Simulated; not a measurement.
## TaO3 under changes of volume

One of the cells (15.529 Å³/atom); the others are scaled copies at fixed shape and fractional positions:

```xyz
4
Lattice="3.9603 0.0000 0.0000 0.0000 3.9603 0.0000 0.0000 0.0000 3.9603" Properties=species:S:1:pos:R:3 pbc="T T T"
Ta    1.9802    1.9802    1.9802
O     1.9802    0.0000    1.9802
O     1.9802    1.9802    0.0000
O     0.0000    1.9802    1.9802
```

The cell comes from a database or a generator and needn't be the stable form of this composition.

```yaml
Program: an electronic-structure code
Functional: r2SCAN
Potentials_or_basis: built-in PAW
Cutoff: "500 eV (not typed: the program's choice for these potentials)"
k_mesh: 7 × 7 × 7
Occupations: fermi-dirac, width 0.05 eV
Spin: no spin polarisation
```

```csv
volume (Å³/atom),energy over the lowest point (meV/atom),pressure (GPa)
14.597,10.54,7.4
14.908,?,?
15.218,0.00,-1.6
15.529,6.94,-5.4
15.839,20.91,-8.9
16.150,41.17,-11.9
16.461,67.08,-14.7
```

What does the run at 14.908 Å³/atom give?

Energy over the lowest point 0.88 meV/atom; pressure 2.7 GPa.

Worked out: A Birch-Murnaghan fit of order 3 (a polynomial in V^(-2/3)) to the other rows has its minimum at 15.09 Å³/atom with B0 = V·E''(V) = 205 GPa and B' = 4.4. It gives 0.88 meV/atom at 14.908 Å³/atom, against the run's 0.88, and -dE/dV = 2.6 GPa, against 2.7.

Energies are extrapolated to zero smearing.

Caveats: an odd number of electrons without spin polarisation forces a metal; a magnetic or distorted state may lie lower; the PAW data sets come from PBE, with cores solved anew for the run's functional, which leaves a small shift of forces and pressure.

Time and hardware: 7 timed runs behind this (r2SCAN single point; inputs of 4 atoms) took 1.8 to 2.7 s of wall time each (median 2.1 s), on 2 threads of AMD EPYC 7R13 (Zen 3). Launch command: `dft run input.yaml --threads 2 --pin off --max-ram 5632MiB --backend cpu --events-out ev --progress --plain --runs-dir out`. The hosts were shared with other jobs. The program was a development build.
